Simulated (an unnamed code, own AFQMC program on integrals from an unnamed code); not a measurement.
**SnH₄ (singlet): AFQMC on the coupled-cluster ladder at distance Sn1–H5 = 1.704 Å, def2-SVP**

How near does AFQMC come to the top of the ladder for SnH₄ (singlet)?

The runs use the unnamed code, Gaussian basis, and an in-house AFQMC program on its integrals; all values are calculated; def2-SVP, frozen cores.

To be run: PBE (unrestricted); r2SCAN (unrestricted); PBE0 (unrestricted); B3LYP (unrestricted); wB97M-V (unrestricted); B2PLYP (unrestricted); CCSD(T) on RHF; CCSDT(Q) on RHF; Phaseless AFQMC, CISD trial on RHF; Phaseless AFQMC, single-determinant trial on RHF; Free-projection AFQMC, CISD trial on RHF; Phaseless AFQMC, first-order trial on RHF; UHF.

14 further runs of the same task are left out: 3 that didn't finish, 11 set aside as unsound or not needed. Runs told in other sessions of the task aren't counted.

## Step 1: What is computed

The geometry derives from a PBE0/def2-TZVP stationary point (not a proven minimum). One bond is set to the value named and the two fragments are kept rigid. No spin-orbit coupling is included. Elements past krypton take def2 core potentials.

5 atoms, charge 0, spin multiplicity 1.

Atoms are counted from 1 here; the program's logs count them from 0.

Bond lengths: Sn1–H2 1.704 Å, Sn1–H3 1.704 Å, Sn1–H4 1.704 Å, Sn1–H5 1.704 Å. Angles: H2–Sn1–H3 109.5°, H2–Sn1–H4 109.5°, H2–Sn1–H5 109.5°, H3–Sn1–H4 109.5°, H3–Sn1–H5 109.5°, H4–Sn1–H5 109.5°.

## Step 2: PBE (unrestricted)

Contents of in.yaml:

```yaml
crystal:
  periodic: [false, false, false]
  atoms:
    - {symbol: Sn, position_ang: [0.000000, 0.000000, 0.000000]}
    - {symbol: H, position_ang: [0.978777, 0.987165, 0.985128]}
    - {symbol: H, position_ang: [-0.988972, -0.979870, 0.982225]}
    - {symbol: H, position_ang: [-0.978395, 0.980215, -0.992421]}
    - {symbol: H, position_ang: [0.988590, -0.987510, -0.974932]}
basis:
  gaussian: {orbitals: def2-SVP}
magnetization: {spin_polarized: true, initial_magnetization: 0}
hamiltonian: {xc: {name: PBE}}
output: {orbitals: {seedname: orbitals}}
```

On the command line:

```sh
$ dft run in.yaml --threads 1 --pin off --events-out ev --progress --plain --max-ram 1382MiB
```

The program printed:

```text
Functional definition: PBE
  name "PBE"
  cite "Perdew, Burke & Ernzerhof, Phys. Rev. Lett. 77, 3865 (1996) doi:10.1103/PhysRevLett.77.3865"
  parent pbe
  parameter kappa = 0.804
  parameter beta = 0.06672455060314922
  exchange = pbe_x(kappa = kappa, mu = beta*pi^2/3)
  correlation = pbe_c(beta = beta)
523 factors; their error is unknown
mean field evaluation 1: about -5894.3153 eV, gradient 9.0e0 eV
mean field evaluation 2: about -5894.7641 eV, gradient 5.3e0 eV
mean field evaluation 4: about -5894.9457 eV, gradient 7.6e-2 eV
mean field evaluation 8: about -5894.9401 eV, gradient 2.2e-4 eV
mean field -5894.94013920 eV, -216.6350543816 hartree, gradient 1.2e-5 eV, S^2 0.000000; 0 other end points of the search recorded, 0 dependent functions left out
reference -5894.94017545 eV, -216.6350557139 hartree; 13, 13 occupied and 33, 33 virtual orbitals, 523 factors
Total energy: -5894.94017545 eV, -216.6350557139 hartree
```

Run time: 0.48 s. Hardware: 1 thread of Intel Xeon 6975P-C (Granite Rapids), shared host.

From the report: ⟨S²⟩ of the determinant 0.000 (pure singlet: 0.00).

## Step 3: r2SCAN (unrestricted)

Edit in.yaml of step 2 so:

```diff
@@ -11,3 +11,2 @@
 magnetization: {spin_polarized: true, initial_magnetization: 0}
-hamiltonian: {xc: {name: PBE}}
-output: {orbitals: {seedname: orbitals}}
+hamiltonian: {xc: {name: r2SCAN}}
```

The command is unchanged.

The program printed:

```text
Functional definition: r2SCAN
  name "r2SCAN"
  cite "Furness, Kaplan, Ning, Perdew & Sun, J. Phys. Chem. Lett. 11, 8208 (2020) doi:10.1021/acs.jpclett.0c02405"
  cite "Furness, Kaplan, Ning, Perdew & Sun, J. Phys. Chem. Lett. 11, 9248 (2020) doi:10.1021/acs.jpclett.0c03077"
  parent r2scan
  parameter k0 = 0.174
  parameter k1 = 0.065
  parameter a1 = 4.9479
  exchange = r2scan_x(k0 = k0, k1 = k1, a1 = a1)
  correlation = r2scan_c
523 factors; their error is unknown
mean field evaluation 1: about -5897.1945 eV, gradient 6.7e0 eV
mean field evaluation 2: about -5897.4442 eV, gradient 3.6e0 eV
mean field evaluation 4: about -5897.5102 eV, gradient 3.5e-2 eV
mean field evaluation 8: about -5897.5056 eV, gradient 4.4e-4 eV
mean field -5897.50559341 eV, -216.7293330850 hartree, gradient 2.6e-5 eV, S^2 0.000000; 0 other end points of the search recorded, 0 dependent functions left out
reference -5897.50560584 eV, -216.7293335416 hartree; 13, 13 occupied and 33, 33 virtual orbitals, 523 factors
Total energy: -5897.50560584 eV, -216.7293335416 hartree
```

Run time: 0.93 s. Hardware: 1 thread of Intel Xeon 6975P-C (Granite Rapids), shared host.

From the report: ⟨S²⟩ of the determinant 0.000 (pure singlet: 0.00).

## Step 4: PBE0 (unrestricted)

Edit in.yaml of step 3 so:

```diff
@@ -11,2 +11,3 @@
 magnetization: {spin_polarized: true, initial_magnetization: 0}
-hamiltonian: {xc: {name: r2SCAN}}
+hamiltonian: {xc: {name: PBE0}}
+output: {orbitals: {seedname: orbitals}}
```

The command is unchanged.

The program printed:

```text
Functional definition: PBE0
  name "PBE0"
  cite "Adamo & Barone, J. Chem. Phys. 110, 6158 (1999) doi:10.1063/1.478522"
  cite "Perdew, Burke & Ernzerhof, Phys. Rev. Lett. 77, 3865 (1996) doi:10.1103/PhysRevLett.77.3865"
  parent pbe
  parameter a = 0.25
  parameter kappa = 0.804
  parameter beta = 0.06672455060314922
  exchange = (1 - a)*pbe_x(kappa = kappa, mu = beta*pi^2/3) + a*exact_x
  correlation = pbe_c(beta = beta)
546 factors; integrals over basis functions are off by at most 4.1e-4 eV
mean field evaluation 1: about -5895.2497 eV, gradient 5.4e0 eV
mean field evaluation 2: about -5895.4017 eV, gradient 2.3e0 eV
mean field evaluation 4: about -5895.4249 eV, gradient 6.4e-1 eV
mean field evaluation 8: about -5895.4493 eV, gradient 5.3e-3 eV
mean field -5895.44926978 eV, -216.6537645855 hartree, gradient 1.6e-5 eV, S^2 0.000000; 0 other end points of the search recorded, 0 dependent functions left out
reference -5895.44929695 eV, -216.6537655838 hartree; 13, 13 occupied and 33, 33 virtual orbitals, 546 factors
Total energy: -5895.44929695 eV, -216.6537655838 hartree
```

Run time: 0.72 s. Hardware: 1 thread of Intel Xeon 6975P-C (Granite Rapids), shared host.

From the report: ⟨S²⟩ of the determinant 0.000 (pure singlet: 0.00).

## Step 5: B3LYP (unrestricted)

Edit in.yaml of step 4 so:

```diff
@@ -11,3 +11,2 @@
 magnetization: {spin_polarized: true, initial_magnetization: 0}
-hamiltonian: {xc: {name: PBE0}}
-output: {orbitals: {seedname: orbitals}}
+hamiltonian: {xc: {name: B3LYP}}
```

Same command.

The program printed:

```text
Functional definition: B3LYP
  name "B3LYP"
  cite "Stephens, Devlin, Chabalowski & Frisch, J. Phys. Chem. 98, 11623 (1994) doi:10.1021/j100096a001"
  cite "Becke, Phys. Rev. A 38, 3098 (1988) doi:10.1103/PhysRevA.38.3098"
  cite "Lee, Yang & Parr, Phys. Rev. B 37, 785 (1988) doi:10.1103/PhysRevB.37.785"
  cite "Vosko, Wilk & Nusair, Can. J. Phys. 58, 1200 (1980) doi:10.1139/p80-159"
  parameter a0 = 0.2
  parameter ax = 0.72
  parameter ac = 0.81
  exchange = (1 - a0 - ax)*slater_x + ax*b88_x + a0*exact_x
  correlation = (1 - ac)*vwn_rpa_c + ac*lyp_c
546 factors; integrals over basis functions are off by at most 4.1e-4 eV
mean field evaluation 1: about -5897.2936 eV, gradient 6.6e0 eV
mean field evaluation 2: about -5897.5569 eV, gradient 2.9e0 eV
mean field evaluation 4: about -5897.5993 eV, gradient 7.9e-1 eV
mean field evaluation 8: about -5897.6193 eV, gradient 6.2e-3 eV
mean field -5897.61932197 eV, -216.7335125324 hartree, gradient 1.4e-5 eV, S^2 0.000000; 0 other end points of the search recorded, 0 dependent functions left out
reference -5897.61954859 eV, -216.7335208607 hartree; 13, 13 occupied and 33, 33 virtual orbitals, 546 factors
Total energy: -5897.61954859 eV, -216.7335208607 hartree
```

Wall time 0.72 s (1 thread of Intel Xeon 6975P-C (Granite Rapids), shared host).

From the report: ⟨S²⟩ of the determinant 0.000 (pure singlet: 0.00).

## Step 6: wB97M-V (unrestricted)

Edit in.yaml of step 5 so:

```diff
@@ -11,2 +11,3 @@
 magnetization: {spin_polarized: true, initial_magnetization: 0}
-hamiltonian: {xc: {name: B3LYP}}
+hamiltonian: {xc: {name: wB97M-V}}
+output: {orbitals: {seedname: orbitals}}
```

Same command.

The program printed:

```text
Functional definition: wB97M-V
  name "wB97M-V"
  cite "Mardirossian & Head-Gordon, J. Chem. Phys. 144, 214110 (2016) doi:10.1063/1.4952647"
  cite "Becke, J. Chem. Phys. 107, 8554 (1997) doi:10.1063/1.475007"
  cite "Vydrov & Van Voorhis, J. Chem. Phys. 133, 244103 (2010) doi:10.1063/1.3521275"
  # Of w^i u^j: cxij and so on, Table III.
  parameter omega = 0.3/bohr
  parameter cx = 0.15
  parameter cx01 = 1.007
  parameter cx10 = 0.259
  parameter css00 = 0.443
  parameter css04 = -1.437
  parameter css10 = -4.535
  parameter css20 = -3.390
  parameter css43 = 4.278
  parameter cos00 = 1.000
  parameter cos10 = 1.358
  parameter cos20 = 2.924
  parameter cos21 = -8.812
  parameter cos60 = -1.390
  parameter cos61 = 9.142
  parameter b = 6.0
  parameter c = 0.01
  gx(w, u) = 1 - cx + cx01*u + cx10*w
  gss(w, u) = css00 + css04*u^4 + css10*w + css20*w^2 + css43*w^4*u^3
  gos(w, u) = cos00 + cos10*w + (cos20 + cos21*u)*w^2 + (cos60 + cos61*u)*w^6
  exchange = spin_sum(e_x_unif_sr(omega)*gx(b97_w, b97_u_x)) + cx*exact_x_sr(omega) + exact_x_lr(omega)
  correlation = spin_sum(e_c_pw_mod_same_spin*gss(b97_w, b97_u_same))
      + integral(e_c_pw_mod_opposite_spin*gos(b97_w_opposite, b97_u_opposite)) + vv10(b, c)
546 factors; integrals over basis functions are off by at most 4.1e-4 eV
167 factors; integrals over basis functions are off by at most 4.2e-6 eV
mean field evaluation 1: about -5893.3760 eV, gradient 4.6e0 eV
mean field evaluation 2: about -5893.5130 eV, gradient 1.7e0 eV
mean field evaluation 4: about -5893.5260 eV, gradient 4.3e-1 eV
mean field evaluation 8: about -5893.5393 eV, gradient 4.9e-3 eV
mean field -5893.53925649 eV, -216.5835728917 hartree, gradient 3.7e-5 eV, S^2 0.000000; 0 other end points of the search recorded, 0 dependent functions left out
reference -5893.53929852 eV, -216.5835744363 hartree; 13, 13 occupied and 33, 33 virtual orbitals, 546 factors
Total energy: -5893.53929852 eV, -216.5835744363 hartree
```

Wall time 2.5 s (1 thread of Intel Xeon 6975P-C (Granite Rapids), shared host).

From the report: ⟨S²⟩ of the determinant 0.000 (pure singlet: 0.00).

## Step 7: B2PLYP (unrestricted)

Edit in.yaml of step 6 so:

```diff
@@ -11,3 +11,3 @@
 magnetization: {spin_polarized: true, initial_magnetization: 0}
-hamiltonian: {xc: {name: wB97M-V}}
-output: {orbitals: {seedname: orbitals}}
+hamiltonian: {xc: {name: B2PLYP}}
+correlation: {electrons: outside_noble_gas}
```

Launched as before.

The program printed:

```text
Functional definition: B2PLYP
  name "B2PLYP"
  cite "Grimme, J. Chem. Phys. 124, 034108 (2006) doi:10.1063/1.2148954"
  cite "Becke, Phys. Rev. A 38, 3098 (1988) doi:10.1103/PhysRevA.38.3098"
  cite "Lee, Yang & Parr, Phys. Rev. B 37, 785 (1988) doi:10.1103/PhysRevB.37.785"
  parameter a = 0.53
  parameter c = 0.27
  exchange = (1 - a)*b88_x + a*exact_x
  correlation = (1 - c)*lyp_c + c*(mp2_os + mp2_ss)
546 factors; integrals over basis functions are off by at most 4.1e-4 eV
mean field evaluation 1: about -5886.3433 eV, gradient 4.0e0 eV
mean field evaluation 2: about -5886.3439 eV, gradient 4.0e0 eV
mean field evaluation 4: about -5886.4405 eV, gradient 3.8e-1 eV
mean field evaluation 8: about -5886.4410 eV, gradient 9.0e-5 eV
mean field -5886.44100369 eV, -216.3227169125 hartree, gradient 2.2e-6 eV, S^2 0.000000; 0 other end points of the search recorded, 0 dependent functions left out
9 core orbitals not correlated: weight in the atoms' cores, before any rotation towards them, 0.998 or more for the frozen orbitals, at most 0.001 for the correlated occupied ones
reference -5886.44114691 eV, -216.3227221758 hartree; 4, 4 occupied and 33, 33 virtual orbitals, 546 factors
second order -3.45856942 eV of doubles, -0.00000000 eV of singles
Total energy: -5887.37496065 eV, -216.3570391979 hartree
```

Run time: 0.72 s. Hardware: 1 thread of Intel Xeon 6975P-C (Granite Rapids), shared host.

From the report: ⟨S²⟩ of the determinant 0.000 (pure singlet: 0.00).

## Step 8: CCSD(T) on RHF

Edit in.yaml of step 7 so:

```diff
@@ -10,4 +10,3 @@
   gaussian: {orbitals: def2-SVP}
-magnetization: {spin_polarized: true, initial_magnetization: 0}
-hamiltonian: {xc: {name: B2PLYP}}
-correlation: {electrons: outside_noble_gas}
+magnetization: {spin_polarized: false}
+correlation: {method: ccsd_t, electrons: outside_noble_gas, hamiltonian_folder: ham}
```

Launched as before.

The program printed:

```text
Functional definition: HF
  name "HF"
  cite "Fock, Z. Phys. 61, 126 (1930) doi:10.1007/BF01340294"
  parent pbe
  exchange = exact_x
  correlation = 0
546 factors; integrals over basis functions are off by at most 4.1e-4 eV
mean field evaluation 1: about -5867.2483 eV, gradient 8.7e0 eV
mean field evaluation 2: about -5867.2546 eV, gradient 8.7e0 eV
mean field evaluation 4: about -5867.6752 eV, gradient 7.1e-1 eV
mean field evaluation 8: about -5867.6762 eV, gradient 1.5e-4 eV
mean field evaluation 16: about -5867.6762 eV, gradient 5.6e-7 eV
mean field -5867.67623210 eV, -215.6331242760 hartree, gradient 5.6e-7 eV, S^2 0.000000; 0 other end points of the search recorded, 0 dependent functions left out
9 core orbitals not correlated: weight in the atoms' cores, before any rotation towards them, 0.998 or more for the frozen orbitals, at most 0.001 for the correlated occupied ones
reference -5867.67623210 eV, -215.6331242760 hartree; 4, 4 occupied and 33, 33 virtual orbitals, 546 factors
second order -2.76813495 eV of doubles, -0.00000000 eV of singles
cycle   1  -3.33103096 eV  change   -5.6e-1 eV  update   5.7e-2
cycle   2  -3.55297035 eV  change   -2.2e-1 eV  update   2.1e-2
cycle   3  -3.55677920 eV  change   -3.8e-3 eV  update   4.2e-3
cycle   4  -3.55652685 eV  change    2.5e-4 eV  update   1.1e-3
cycle   5  -3.55631874 eV  change    2.1e-4 eV  update   3.2e-4
cycle   6  -3.55625016 eV  change    6.9e-5 eV  update   6.1e-5
cycle   7  -3.55627893 eV  change   -2.9e-5 eV  update   1.2e-5
cycle   8  -3.55627972 eV  change   -7.9e-7 eV  update   3.3e-6
perturbative correction -0.05666471 eV, -0.0020823896 hartree
Total energy: -5871.28917653 eV, -215.7658975348 hartree
```

Run time: 0.39 s. Hardware: 1 thread of Intel Xeon 6975P-C (Granite Rapids), shared host.

From the report: correlation -3.6129 eV; T1 0.010; largest double amplitude 0.04.

This run also writes the integrals to the folder ham.

## Step 9: CCSDT(Q) on RHF

Edit in.yaml of step 8 so:

```diff
@@ -11,2 +11,2 @@
 magnetization: {spin_polarized: false}
-correlation: {method: ccsd_t, electrons: outside_noble_gas, hamiltonian_folder: ham}
+correlation: {method: ccsdt_q, electrons: outside_noble_gas}
```

Same command.

The program printed:

```text
Functional definition: HF
  name "HF"
  cite "Fock, Z. Phys. 61, 126 (1930) doi:10.1007/BF01340294"
  parent pbe
  exchange = exact_x
  correlation = 0
979 factors; integrals over basis functions are off by at most 1.2e-7 eV
mean field evaluation 1: about -5867.2469 eV, gradient 8.7e0 eV
mean field evaluation 2: about -5867.2543 eV, gradient 8.7e0 eV
mean field evaluation 4: about -5867.6753 eV, gradient 7.1e-1 eV
mean field evaluation 8: about -5867.6763 eV, gradient 1.4e-4 eV
mean field evaluation 16: about -5867.6763 eV, gradient 5.5e-7 eV
mean field -5867.67633420 eV, -215.6331280280 hartree, gradient 5.5e-7 eV, S^2 0.000000; 0 other end points of the search recorded, 0 dependent functions left out
9 core orbitals not correlated: weight in the atoms' cores, before any rotation towards them, 0.998 or more for the frozen orbitals, at most 0.001 for the correlated occupied ones
reference -5867.67633420 eV, -215.6331280280 hartree; 4, 4 occupied and 33, 33 virtual orbitals, 979 factors
second order -2.76815353 eV of doubles, -0.00000000 eV of singles
cycle   1  -3.33103511 eV  change   -5.6e-1 eV  update   6.0e-2
cycle   2  -3.61231456 eV  change   -2.8e-1 eV  update   2.5e-2
cycle   3  -3.62626889 eV  change   -1.4e-2 eV  update   6.3e-3
cycle   4  -3.62922326 eV  change   -3.0e-3 eV  update   2.5e-3
cycle   5  -3.62857356 eV  change    6.5e-4 eV  update   5.4e-4
cycle   6  -3.62835821 eV  change    2.2e-4 eV  update   1.3e-4
cycle   7  -3.62842716 eV  change   -6.9e-5 eV  update   3.1e-5
cycle   8  -3.62843728 eV  change   -1.0e-5 eV  update   6.6e-6
cycle   9  -3.62843546 eV  change    1.8e-6 eV  update   1.9e-6
cycle  10  -3.62843480 eV  change    6.7e-7 eV  update   5.8e-7
perturbative correction -0.00137150 eV, -0.0000504017 hartree
Total energy: -5871.30614050 eV, -215.7665209491 hartree
```

Run time: 1.6 s. Hardware: 1 thread of Intel Xeon 6975P-C (Granite Rapids), shared host.

From the report: correlation -3.6298 eV; T1 0.010; largest double amplitude 0.04.

## Step 10: Phaseless AFQMC, CISD trial on RHF

It reads the integrals that the CCSD(T) run on this determinant wrote.

On the command line:

```sh
$ afqmc ham --method phaseless --trial cisd --walkers 70 --populations 1 --least-time 40 --time-step 0.005 --steps-per-block 50 --equilibration-blocks 28 --max-blocks 300 --target-error 0.00034 --factor-cut 1e-05 --seed 4640 --release-times 0.24,0.51,0.99,1.62,2.4 --release-step 0.03 --release-every 4 --taylor-order 6
```

The program printed:

```text
orbitals 37  electrons 4 4  factors 314 of 546
reference energy -215.63312428 Eh
CCSD correlation -0.13069083 Eh in 8 cycles, weight of the determinant in the CISD state 0.9206
energy of the start -215.763815 Eh
 block  time / (1/Eh)  mean weight  energy / Eh
     1     0.250  0.9976  -215.762636
     2     0.500  1.0001  -215.762977
     3     0.750  1.0008  -215.763234
     4     1.000  0.9977  -215.764263
     5     1.250  1.0002  -215.764900
     6     1.500  0.9998  -215.765388
     7     1.750  1.0008  -215.764923
     8     2.000  1.0006  -215.765125
     9     2.250  0.9987  -215.765538
    10     2.500  1.0005  -215.765520
    13     3.250  1.0012  -215.767090
    17     4.250  1.0005  -215.767087
    21     5.250  1.0008  -215.766357
    25     6.250  1.0007  -215.766569
    29     7.250  0.9996  -215.764650
    33     8.250  1.0007  -215.764536
    37     9.250  1.0003  -215.764946
    41    10.250  0.9991  -215.765111
    45    11.250  1.0001  -215.765476
    49    12.250  1.0002  -215.768777
    53    13.250  0.9992  -215.765967
    57    14.250  0.9985  -215.765602
    61    15.250  1.0001  -215.765549
    65    16.250  0.9985  -215.767305
    69    17.250  0.9987  -215.766747
    73    18.250  1.0004  -215.767559
    77    19.250  0.9997  -215.767061
    81    20.250  1.0005  -215.767827
    85    21.250  1.0017  -215.766863
    89    22.250  1.0008  -215.765002
    93    23.250  1.0008  -215.765670
    97    24.250  0.9986  -215.766764
   101    25.250  0.9994  -215.768148
   105    26.250  1.0002  -215.767918
   109    27.250  1.0011  -215.765956
   113    28.250  0.9999  -215.767445
   117    29.250  0.9977  -215.765675
   121    30.250  1.0000  -215.766128
   125    31.250  0.9992  -215.767241
   129    32.250  0.9997  -215.766482
   133    33.250  0.9987  -215.765811
   137    34.250  1.0007  -215.765609
   141    35.250  0.9999  -215.767737
   145    36.250  1.0007  -215.765774
   149    37.250  1.0003  -215.766826
   153    38.250  0.9993  -215.764978
   157    39.250  1.0004  -215.766359
   161    40.250  0.9996  -215.766464
   165    41.250  1.0014  -215.765710
   169    42.250  1.0005  -215.766271
   173    43.250  0.9999  -215.765777
   177    44.250  0.9999  -215.765344
   181    45.250  0.9995  -215.767050
   185    46.250  1.0018  -215.766438
blocks merged  error / Eh  count
     1  0.000082  160
     2  0.000104  80
     4  0.000131  40
     8  0.000156  20
    16  0.000173  10
released: time / (1/Eh)  energy / Eh  error  mean overlap
  0.24  -215.766642  0.000167  0.9942
  0.51  -215.766537  0.000151  1.0031
  0.99  -215.766593  0.000118  0.9894
  1.62  -215.766521  0.000159  0.9766
  2.40  -215.766819  0.000135  0.9566
energy -215.766316 +/- 0.000156 Eh
```

Energy -5871.3006 ± 0.0042 eV. Caveats: constraint bias not in the error.

(Part 1 of 2 ends here.)
